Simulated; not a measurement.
# SiO2: gradients and densities at the nuclei

What field gradients would nuclear probes meet in SiO2? The gradients are computed first, then checked by further runs. The cell is a computed entry of the Materials Project. Planned: a single point, then r2SCAN, then a check of preconditioner with lower_state_search.

Method: DFT, PBE, plane-wave PAW, default files, scalar-relativistic, as far as a step names no other.

## Step 1: The starting structure

The structure is tetragonal, space group P4_32_12 (No. 96). Conventional cell: a = 7.526 Å, b = 7.526 Å, c = 8.684 Å, α = 90.00°, β = 90.00°, γ = 90.00°. Si (site symmetry 2) has 4 O at 1.61 Å as nearest neighbours. Si (site symmetry 1) has 4 O at 1.60 to 1.61 Å as nearest neighbours. Around O (site symmetry 1) lie 2 Si at 1.60 to 1.61 Å. Around O (site symmetry 1) lie 2 Si at 1.61 Å.

As a file:

```xyz
36
Lattice="7.5258 0.0000 0.0000 0.0000 7.5258 0.0000 0.0000 0.0000 8.6836" Properties=species:S:1:pos:R:3 pbc="T T T"
Si    6.8934    0.6324    2.1709
Si    2.8583    6.2172    8.6576
Si    6.2172    2.8583    0.0260
Si    0.9046    2.4543    6.5387
Si    6.6212    5.0715    2.1969
Si    4.3952    4.3952    4.3418
Si    5.0715    6.6212    6.4867
Si    3.1305    3.1305    0.0000
Si    1.3086    4.6675    4.3678
Si    2.4543    0.9046    2.1449
Si    4.6675    1.3086    4.3158
Si    0.6324    6.8934    6.5127
O     2.8304    7.1091    1.3069
O     2.8568    4.6352    3.9399
O     5.9941    1.0254    3.4451
O     6.6197    6.6535    6.9146
O     4.6954    0.4167    5.6487
O     6.6535    6.6197    1.7690
O     1.5317    6.5004    7.7869
O     7.1091    2.8304    7.3766
O     6.5933    4.1796    0.8639
O     0.4167    4.6954    3.0348
O     0.9061    0.8723    2.5728
O     2.2312    2.7375    7.4094
O     0.9325    3.3462    5.2057
O     4.6352    2.8568    4.7437
O     3.3462    0.9325    3.4778
O     1.0254    5.9941    5.2385
O     4.7883    5.2946    5.6160
O     4.1796    6.5933    7.8196
O     0.8723    0.9061    6.1108
O     4.6690    2.8906    8.2817
O     5.2946    4.7883    3.0676
O     2.8906    4.6690    0.4019
O     2.7375    2.2312    1.2742
O     6.5004    1.5317    0.8967
```

## Step 2: Gradients at the starting positions

Input file input.yaml:

```yaml
crystal:
  lattice:
    - [7.52578722, 0.0, 0.0]
    - [0.0, 7.52578722, 0.0]
    - [0.0, 0.0, 8.68358089]
  atoms:
    - { symbol: Si, position: [0.91597476, 0.08402524, 0.25] }
    - { symbol: Si, position: [0.37979734, 0.82611476, 0.99700326] }
    - { symbol: Si, position: [0.82611476, 0.37979734, 0.00299674] }
    - { symbol: Si, position: [0.12020266, 0.32611476, 0.75299674] }
    - { symbol: Si, position: [0.87979734, 0.67388524, 0.25299674] }
    - { symbol: Si, position: [0.58402524, 0.58402524, 0.5] }
    - { symbol: Si, position: [0.67388524, 0.87979734, 0.74700326] }
    - { symbol: Si, position: [0.41597476, 0.41597476, 0.0] }
    - { symbol: Si, position: [0.17388524, 0.62020266, 0.50299674] }
    - { symbol: Si, position: [0.32611476, 0.12020266, 0.24700326] }
    - { symbol: Si, position: [0.62020266, 0.17388524, 0.49700326] }
    - { symbol: Si, position: [0.08402524, 0.91597476, 0.75] }
    - { symbol: O, position: [0.37609082, 0.94462553, 0.15050774] }
    - { symbol: O, position: [0.37959727, 0.6159041, 0.45371827] }
    - { symbol: O, position: [0.79647862, 0.13624617, 0.39673274] }
    - { symbol: O, position: [0.87959727, 0.8840959, 0.79628173] }
    - { symbol: O, position: [0.62390918, 0.05537447, 0.65050774] }
    - { symbol: O, position: [0.8840959, 0.87959727, 0.20371827] }
    - { symbol: O, position: [0.20352138, 0.86375383, 0.89673274] }
    - { symbol: O, position: [0.94462553, 0.37609082, 0.84949226] }
    - { symbol: O, position: [0.87609082, 0.55537447, 0.09949226] }
    - { symbol: O, position: [0.05537447, 0.62390918, 0.34949226] }
    - { symbol: O, position: [0.12040273, 0.1159041, 0.29628173] }
    - { symbol: O, position: [0.29647862, 0.36375383, 0.85326726] }
    - { symbol: O, position: [0.12390918, 0.44462553, 0.59949226] }
    - { symbol: O, position: [0.6159041, 0.37959727, 0.54628173] }
    - { symbol: O, position: [0.44462553, 0.12390918, 0.40050774] }
    - { symbol: O, position: [0.13624617, 0.79647862, 0.60326726] }
    - { symbol: O, position: [0.63624617, 0.70352138, 0.64673274] }
    - { symbol: O, position: [0.55537447, 0.87609082, 0.90050774] }
    - { symbol: O, position: [0.1159041, 0.12040273, 0.70371827] }
    - { symbol: O, position: [0.62040273, 0.3840959, 0.95371827] }
    - { symbol: O, position: [0.70352138, 0.63624617, 0.35326726] }
    - { symbol: O, position: [0.3840959, 0.62040273, 0.04628173] }
    - { symbol: O, position: [0.36375383, 0.29647862, 0.14673274] }
    - { symbol: O, position: [0.86375383, 0.20352138, 0.10326726] }
kpoints:
  mp_grid: { grid: [3, 3, 3] }
scf:
  occupations: { method: fermi_dirac, width: 0.02 }
hamiltonian:
  xc: pbe
  pseudopotentials: { kind: paw }
output:
  forces: true
  stress: true
  populations: true
  efg: { quadrupole_moments_barn: { O: -0.02558 }, contact_densities: true }
```

The run is started by

```console
$ dft run input.yaml --threads 1 --pin off --max-ram 2560MiB --backend cpu --events-out ev --progress --plain --runs-dir out
```

What it wrote:

```text
Warning: RAYON_NUM_THREADS=1 ignored (pool sized by the plan → 1); use --threads N
Engine: dft, aarch64-unknown-linux-gnu
Pseudopotentials: kind: paw
Pseudopotential: Si, paw, valence charge 4, recommended cutoff 420 eV (normal), Si.paw
Pseudopotential: O, paw, valence charge 6, recommended cutoff 420 eV (normal), O.paw
Functional definition: PBE
  parameter kappa = 0.804
  parameter beta = 0.06672455060314922
  exchange = pbe_x(kappa = kappa, mu = beta*pi^2/3)
  correlation = pbe_c(beta = beta)
Crystal: 36 atoms, lattice volume = 491.816 Å³
Basis set: ecut = 420 eV, 9645 PW (Γ), exchange–correlation on 108×108×120 points (8 copies of the dense FFT grid, shifted against one another)
Bands: 132, of which v1, the nominal top of the filled ones, is band 96 counted from 1 (95 counted from 0)
Symmetry: 8 space group operations
Space group: P43212 (ITA 96), of the structure as read, at distance tolerance 7.9e-5 Å
k-points: 6 of 27
Non-local potential: Si, projectors of the file, l = 0: 2, l = 1: 2, l = 2: 2
Non-local potential: O, projectors of the file, l = 0: 2, l = 1: 2, l = 2: 1
PAW form: soft (Blöchl's): semilocal exchange-correlation on the pseudo side does not see the compensation charge
PAW one-centre angular grid: Si, 110 points (default); XC on 64 Gauss nodes
PAW one-centre angular grid: O, 110 points (default); XC on 64 Gauss nodes
Initial density: superposition of atomic densities (neutral atoms: chi_scale 0, normalization atom), corrected by the library's trained network
Initial wavefunctions: pseudopotential atomic-orbital guess
Functional: x = pbe(κ = 0.804, μ = 0.2195149727645171), c = pbe(β = 0.06672455060314922)
SCF iter   1: F=—  HF=-21288.541504 eV  |F-HF|=—  |Δ(HF+E_count)|=         —  Δρ=1.60e-3  dr2=9.46e-3  ethr=1.77e-3  ⟨swp⟩=7.0  Hψ=3852  notcnv=0  defer=100
preconditioner: auto → Resta (q_TF=auto, 2.332 Å⁻¹)  ε∞=2.9  [insulator: Δε(μ)=5.793 eV  Ē_g=16.828 eV  σ=0.020 eV  W_gap=1.00  n_scr=98 (ndim 8)  ℏωp=23.2 eV  f_vac=0.191  D(μ)=0.00/eV (n_scr^D=0)  ε∞_Penn≈2.9]
SCF iter   2: F=—  HF=-21288.546147 eV  |F-HF|=—  |Δ(HF+E_count)|=   4.64e-3  Δρ=6.22e-4  dr2=1.10e-3  ethr=4.93e-6  ⟨swp⟩=2.3  Hψ=1380  notcnv=0  defer=182
SCF iter   3: F=—  HF=-21288.547899 eV  |F-HF|=—  |Δ(HF+E_count)|=   1.75e-3  Δρ=2.55e-4  dr2=2.66e-4  ethr=5.71e-7  ⟨swp⟩=2.0  Hψ=1033  notcnv=0  defer=182
SCF iter   4: F=—  HF=-21288.548308 eV  |F-HF|=—  |Δ(HF+E_count)|=   4.09e-4  Δρ=5.85e-5  dr2=1.66e-5  ethr=1.39e-7  ⟨swp⟩=2.0  Hψ=1036  notcnv=0  defer=182
SCF iter   5: F=—  HF=-21288.546283 eV  |F-HF|=—  |Δ(HF+E_count)|=   2.02e-3  Δρ=2.85e-5  dr2=3.63e-6  ethr=8.62e-9  ⟨swp⟩=2.0  Hψ=1186  notcnv=0  defer=182
SCF iter   6: F=—  HF=-21288.546285 eV  |F-HF|=—  |Δ(HF+E_count)|=   1.40e-6  Δρ=7.07e-6  dr2=2.80e-7  ethr=1.89e-9  ⟨swp⟩=2.0  Hψ=1056  notcnv=0  defer=182
SCF iter   7: F=-21288.546285 eV  HF=-21288.546285 eV  |F-HF|=2.79e-8  |Δ(HF+E_count)|=   3.99e-7  Δρ=1.53e-6  dr2=1.55e-8  ethr=5.21e-11  ⟨swp⟩=14.0  Hψ=4533  notcnv=0
SCF 1 converged in 7 iterations: F = -21288.546285 eV  dr2 = 1.55e-8
SCF converged after 7 iterations
Free energy (F): -21288.546285 eV
Harris-Foulkes:  -21288.546285 eV  (|F-HF|=2.79e-8)
Internal energy: -21288.546285 eV  (E = F + TS)
E sigma→0 (E₀):  -21288.546285 eV
Fermi energy:    4.684455 eV
--- Per-component energies (eV) ---
  E_band       = -973.645197
  E_kinetic    = 4840.060429
  E_local      = -12754.236993  (includes V_loc(G=0)·N_el)
  E_nonlocal   = 1444.448901
  E_hartree    = 4632.344089
  E_xc         = -2451.747453
  E_vxc        = -2845.822826  (∫ρ·V_xc dr)
  E_paw        = -9978.338787  (= ΣΔE_a)
  E_vpaw       = -922.844666  (= ΣTr[D̂ρ^β])
  E_aug_tail   = 0.062946  (compensation charges beyond the density's cutoff)
  E_ewald      = -7021.139417
  E_smearing   = -0.000000  (= −TS)
  E_closure    = 0.000000  (closes the sum)
  Σ components = -21288.546285   (vs F -21288.546285, Δ=0.00e0)
--- Forces (eV/Å), atoms counted from 1 ---
  atom   1  Si    -0.02325068     0.02325068     0.00000000
  atom   2  Si    -0.02573377     0.00827819    -0.08508547
  atom   3  Si     0.00827819    -0.02573377     0.08508547
  atom   4  Si     0.02573377     0.00827819     0.08508547
  atom   5  Si    -0.02573377    -0.00827819     0.08508547
  atom   6  Si     0.02325068     0.02325068     0.00000000
  atom   7  Si    -0.00827819    -0.02573377    -0.08508547
  atom   8  Si    -0.02325068    -0.02325068    -0.00000000
  atom   9  Si    -0.00827819     0.02573377     0.08508547
  atom  10  Si     0.00827819     0.02573377    -0.08508547
  atom  11  Si     0.02573377    -0.00827819    -0.08508547
  atom  12  Si     0.02325068    -0.02325068    -0.00000000
  atom  13  O      0.11259731    -0.15922261     0.15443772
  atom  14  O     -0.00559872     0.07208895    -0.26611253
  atom  15  O      0.12415523     0.04067179     0.12998114
  atom  16  O     -0.00559872    -0.07208895     0.26611253
  atom  17  O     -0.11259731     0.15922261     0.15443772
  atom  18  O     -0.07208895    -0.00559872    -0.26611253
  atom  19  O     -0.12415523    -0.04067179     0.12998114
  atom  20  O     -0.15922261     0.11259731    -0.15443772
  atom  21  O      0.11259731     0.15922261    -0.15443772
  atom  22  O      0.15922261    -0.11259731    -0.15443772
  atom  23  O      0.00559872     0.07208895     0.26611253
  atom  24  O      0.12415523    -0.04067179    -0.12998114
  atom  25  O     -0.11259731    -0.15922261    -0.15443772
  atom  26  O      0.07208895    -0.00559872     0.26611253
  atom  27  O     -0.15922261    -0.11259731     0.15443772
  atom  28  O      0.04067179     0.12415523    -0.12998114
  atom  29  O      0.04067179    -0.12415523     0.12998114
  atom  30  O      0.15922261     0.11259731     0.15443772
  atom  31  O      0.07208895     0.00559872    -0.26611253
  atom  32  O      0.00559872    -0.07208895    -0.26611253
  atom  33  O     -0.12415523     0.04067179    -0.12998114
  atom  34  O     -0.07208895     0.00559872     0.26611253
  atom  35  O     -0.04067179     0.12415523     0.12998114
  atom  36  O     -0.04067179    -0.12415523    -0.12998114
  max |Σ_I F_I| component: 1.11e-16 eV/Å
--- Stress (GPa, compression-positive) ---
        4.991697       0.000000       0.000000
        0.000000       4.991697       0.000000
        0.000000       0.000000       5.025336
  P = ⅓ Tr σ = 5.0029 GPa (50.029 kbar)
--- PAW observables at the nuclei: V_zz in 10²¹ V/m², potentials from the cell's mean, atoms counted from 1 ---
  atom   1  Si V_zz =    +0.885703   η = 0.1169   by run symmetry: allowed
            electrostatic potential = -1354.143725 V   contact ρ = 12800.831797 e/Å³
  atom   2  Si V_zz =    -0.800709   η = 0.5961   by run symmetry: allowed
            electrostatic potential = -1354.148499 V   contact ρ = 12800.822387 e/Å³
  atom   3  Si V_zz =    -0.800709   η = 0.5961   by run symmetry: allowed
            electrostatic potential = -1354.148499 V   contact ρ = 12800.822387 e/Å³
  atom   4  Si V_zz =    -0.800709   η = 0.5961   by run symmetry: allowed
            electrostatic potential = -1354.148499 V   contact ρ = 12800.822387 e/Å³
  atom   5  Si V_zz =    -0.800709   η = 0.5961   by run symmetry: allowed
            electrostatic potential = -1354.148499 V   contact ρ = 12800.822387 e/Å³
  atom   6  Si V_zz =    +0.885703   η = 0.1169   by run symmetry: allowed
            electrostatic potential = -1354.143725 V   contact ρ = 12800.831797 e/Å³
  atom   7  Si V_zz =    -0.800709   η = 0.5961   by run symmetry: allowed
            electrostatic potential = -1354.148499 V   contact ρ = 12800.822387 e/Å³
  atom   8  Si V_zz =    +0.885703   η = 0.1169   by run symmetry: allowed
            electrostatic potential = -1354.143725 V   contact ρ = 12800.831797 e/Å³
  atom   9  Si V_zz =    -0.800709   η = 0.5961   by run symmetry: allowed
            electrostatic potential = -1354.148499 V   contact ρ = 12800.822387 e/Å³
  atom  10  Si V_zz =    -0.800709   η = 0.5961   by run symmetry: allowed
            electrostatic potential = -1354.148499 V   contact ρ = 12800.822387 e/Å³
  atom  11  Si V_zz =    -0.800709   η = 0.5961   by run symmetry: allowed
            electrostatic potential = -1354.148499 V   contact ρ = 12800.822387 e/Å³
  atom  12  Si V_zz =    +0.885703   η = 0.1169   by run symmetry: allowed
            electrostatic potential = -1354.143725 V   contact ρ = 12800.831797 e/Å³
  atom  13  O  V_zz =    +9.694216   η = 0.1045   by run symmetry: allowed   C_q = -5.9961 MHz
            electrostatic potential = -618.527772 V   contact ρ = 2153.141398 e/Å³
  atom  14  O  V_zz =    +9.530855   η = 0.1412   by run symmetry: allowed   C_q = -5.8950 MHz
            electrostatic potential = -618.559290 V   contact ρ = 2153.309189 e/Å³
  atom  15  O  V_zz =    +9.802199   η = 0.0442   by run symmetry: allowed   C_q = -6.0629 MHz
            electrostatic potential = -618.479291 V   contact ρ = 2153.069922 e/Å³
  atom  16  O  V_zz =    +9.530855   η = 0.1412   by run symmetry: allowed   C_q = -5.8950 MHz
            electrostatic potential = -618.559290 V   contact ρ = 2153.309189 e/Å³
  atom  17  O  V_zz =    +9.694216   η = 0.1045   by run symmetry: allowed   C_q = -5.9961 MHz
            electrostatic potential = -618.527772 V   contact ρ = 2153.141398 e/Å³
  atom  18  O  V_zz =    +9.530855   η = 0.1412   by run symmetry: allowed   C_q = -5.8950 MHz
            electrostatic potential = -618.559290 V   contact ρ = 2153.309189 e/Å³
  atom  19  O  V_zz =    +9.802199   η = 0.0442   by run symmetry: allowed   C_q = -6.0629 MHz
            electrostatic potential = -618.479291 V   contact ρ = 2153.069922 e/Å³
  atom  20  O  V_zz =    +9.694216   η = 0.1045   by run symmetry: allowed   C_q = -5.9961 MHz
            electrostatic potential = -618.527772 V   contact ρ = 2153.141398 e/Å³
  atom  21  O  V_zz =    +9.694216   η = 0.1045   by run symmetry: allowed   C_q = -5.9961 MHz
            electrostatic potential = -618.527772 V   contact ρ = 2153.141398 e/Å³
  atom  22  O  V_zz =    +9.694216   η = 0.1045   by run symmetry: allowed   C_q = -5.9961 MHz
            electrostatic potential = -618.527772 V   contact ρ = 2153.141398 e/Å³
  atom  23  O  V_zz =    +9.530855   η = 0.1412   by run symmetry: allowed   C_q = -5.8950 MHz
            electrostatic potential = -618.559290 V   contact ρ = 2153.309189 e/Å³
  atom  24  O  V_zz =    +9.802199   η = 0.0442   by run symmetry: allowed   C_q = -6.0629 MHz
            electrostatic potential = -618.479291 V   contact ρ = 2153.069922 e/Å³
  atom  25  O  V_zz =    +9.694216   η = 0.1045   by run symmetry: allowed   C_q = -5.9961 MHz
            electrostatic potential = -618.527772 V   contact ρ = 2153.141398 e/Å³
  atom  26  O  V_zz =    +9.530855   η = 0.1412   by run symmetry: allowed   C_q = -5.8950 MHz
            electrostatic potential = -618.559290 V   contact ρ = 2153.309189 e/Å³
  atom  27  O  V_zz =    +9.694216   η = 0.1045   by run symmetry: allowed   C_q = -5.9961 MHz
            electrostatic potential = -618.527772 V   contact ρ = 2153.141398 e/Å³
  atom  28  O  V_zz =    +9.802199   η = 0.0442   by run symmetry: allowed   C_q = -6.0629 MHz
            electrostatic potential = -618.479291 V   contact ρ = 2153.069922 e/Å³
  atom  29  O  V_zz =    +9.802199   η = 0.0442   by run symmetry: allowed   C_q = -6.0629 MHz
            electrostatic potential = -618.479291 V   contact ρ = 2153.069922 e/Å³
  atom  30  O  V_zz =    +9.694216   η = 0.1045   by run symmetry: allowed   C_q = -5.9961 MHz
            electrostatic potential = -618.527772 V   contact ρ = 2153.141398 e/Å³
  atom  31  O  V_zz =    +9.530855   η = 0.1412   by run symmetry: allowed   C_q = -5.8950 MHz
            electrostatic potential = -618.559290 V   contact ρ = 2153.309189 e/Å³
  atom  32  O  V_zz =    +9.530855   η = 0.1412   by run symmetry: allowed   C_q = -5.8950 MHz
            electrostatic potential = -618.559290 V   contact ρ = 2153.309189 e/Å³
  atom  33  O  V_zz =    +9.802199   η = 0.0442   by run symmetry: allowed   C_q = -6.0629 MHz
            electrostatic potential = -618.479291 V   contact ρ = 2153.069922 e/Å³
  atom  34  O  V_zz =    +9.530855   η = 0.1412   by run symmetry: allowed   C_q = -5.8950 MHz
            electrostatic potential = -618.559290 V   contact ρ = 2153.309189 e/Å³
  atom  35  O  V_zz =    +9.802199   η = 0.0442   by run symmetry: allowed   C_q = -6.0629 MHz
            electrostatic potential = -618.479291 V   contact ρ = 2153.069922 e/Å³
  atom  36  O  V_zz =    +9.802199   η = 0.0442   by run symmetry: allowed   C_q = -6.0629 MHz
            electrostatic potential = -618.479291 V   contact ρ = 2153.069922 e/Å³
--- Band table (eV; the first three rows and the last of 6) ---
  k-point 0: bands = ["-17.5718", "-17.1023", "-17.1023", "-17.0846", "-16.6697", "-16.6697", "-16.6644", "-16.1338", "-16.1255", "-16.1255", "-16.1138", "-16.1083", "-15.5038", "-15.5038", "-15.5006", "-15.4952", "-15.4937", "-15.4908", "-15.4906", "-15.4906", "-15.4859", "-15.4807", "-15.4807", "-15.4573", "-6.7569", "-6.7241", "-6.7096", "-6.6571", "-6.6571", "-5.6883", "-5.6883", "-5.6465", "-4.9620", "-4.6023", "-4.6023", "-3.7984", "-3.6986", "-3.6986", "-3.6017", "-3.5516", "-3.5318", "-3.5227", "-3.5227", "-3.3652", "-3.3113", "-3.3113", "-3.0885", "-3.0855", "-1.5905", "-1.4482", "-1.4482", "-1.2334", "-1.1016", "-1.0486", "-1.0486", "-0.8894", "-0.8817", "-0.8817", "-0.7368", "-0.6584", "-0.5195", "-0.5195", "-0.5142", "-0.2956", "-0.2240", "-0.1526", "-0.1526", "-0.0728", "-0.0248", "0.1129", "0.1305", "0.1305", "0.1317", "0.2668", "0.2668", "0.4091", "0.6527", "0.6755", "0.6877", "0.6877", "0.7065", "0.9263", "0.9454", "0.9454", "0.9885", "1.0953", "1.2064", "1.2064", "1.2720", "1.2853", "1.3278", "1.3278", "1.5458", "1.5976", "1.5976", "1.7369", "7.5588", "9.9649", "9.9649", "10.3313", "10.5640", "10.6315", "10.7465", "10.7465", "10.8433", "11.1524", "11.1768", "11.1768", "11.3160", "11.3483", "11.3483", "11.4777", "11.5723", "11.5723", "11.8220", "11.9377", "12.0335", "12.0335", "12.3726", "12.5368", "12.5368", "12.6069", "12.6984", "12.7422", "12.7739", "12.8905", "12.9893", "12.9893", "13.2210", "13.2210", "13.3067", "13.8339"]
[... 3 lines left out ...]
--- Löwdin populations: 36 sites ---
  site symbol       q [e]
     0     Si      2.1966
     1     Si      2.1942
     2     Si      2.1942
     3     Si      2.1942
     4     Si      2.1942
     5     Si      2.1966
     6     Si      2.1942
     7     Si      2.1966
     8     Si      2.1942
     9     Si      2.1942
    10     Si      2.1942
    11     Si      2.1966
    12      O      6.7939
    13      O      6.7900
    14      O      6.8012
    15      O      6.7900
    16      O      6.7939
    17      O      6.7900
    18      O      6.8012
    19      O      6.7939
    20      O      6.7939
    21      O      6.7939
    22      O      6.7900
    23      O      6.8012
    24      O      6.7939
    25      O      6.7900
    26      O      6.7939
    27      O      6.8012
    28      O      6.8012
    29      O      6.7939
    30      O      6.7900
    31      O      6.7900
    32      O      6.8012
    33      O      6.7900
    34      O      6.8012
    35      O      6.8012
  spilling = 0.013433 (of n_electrons = 192.000000)
```

Run time: 71 s. Hardware: 1 thread of Arm Neoverse V1, shared host; peak memory 0.82 GiB.

At the end: gap on the mesh 5.81 eV, largest force 0.276 eV/Å, pressure 5.0 GPa.

Like atoms gathered into sites:

| site | atoms | first shell | V_zz (10²¹ V/m²) | η | C_Q (MHz) |
| --- | --- | --- | --- | --- | --- |
| Si1 | 1, 6, 8, 12 | 4 O at 1.61 Å | 0.89 | 0.12 | – |
| Si2 | 2, 3, 4, 5, … | 4 O at 1.60–1.61 Å | -0.80 | 0.60 | – |
| O13 | 13, 17, 20, 21, … | 2 Si at 1.60–1.61 Å, angle 153° | 9.69 | 0.10 | -6.00 (¹⁷O) |
| O14 | 14, 16, 18, 23, … | 2 Si at 1.61 Å, angle 149° | 9.53 | 0.14 | -5.90 (¹⁷O) |
| O15 | 15, 19, 24, 28, … | 2 Si at 1.61 Å, angle 159° | 9.80 | 0.04 | -6.06 (¹⁷O) |

C_Q = eQV_zz/h, which is 24.18 MHz for Q = 1 b and V_zz = 10²¹ V/m²; η = (V_xx − V_yy)/V_zz. Nuclear quadrupole moments: year-2017 set (Pyykkö). A dash under C_Q marks elements without a common quadrupolar isotope.

Direction of the V_zz axis (Cartesian unit vector):

```csv
site,atom,x,y,z
Si1,1,0.24,0.24,0.94
Si2,2,-0.20,0.89,0.41
O13,13,-0.13,0.71,0.69
O14,14,1.00,-0.09,-0.01
O15,15,0.70,-0.21,-0.68
```

(Part 1 of 3 ends here.)
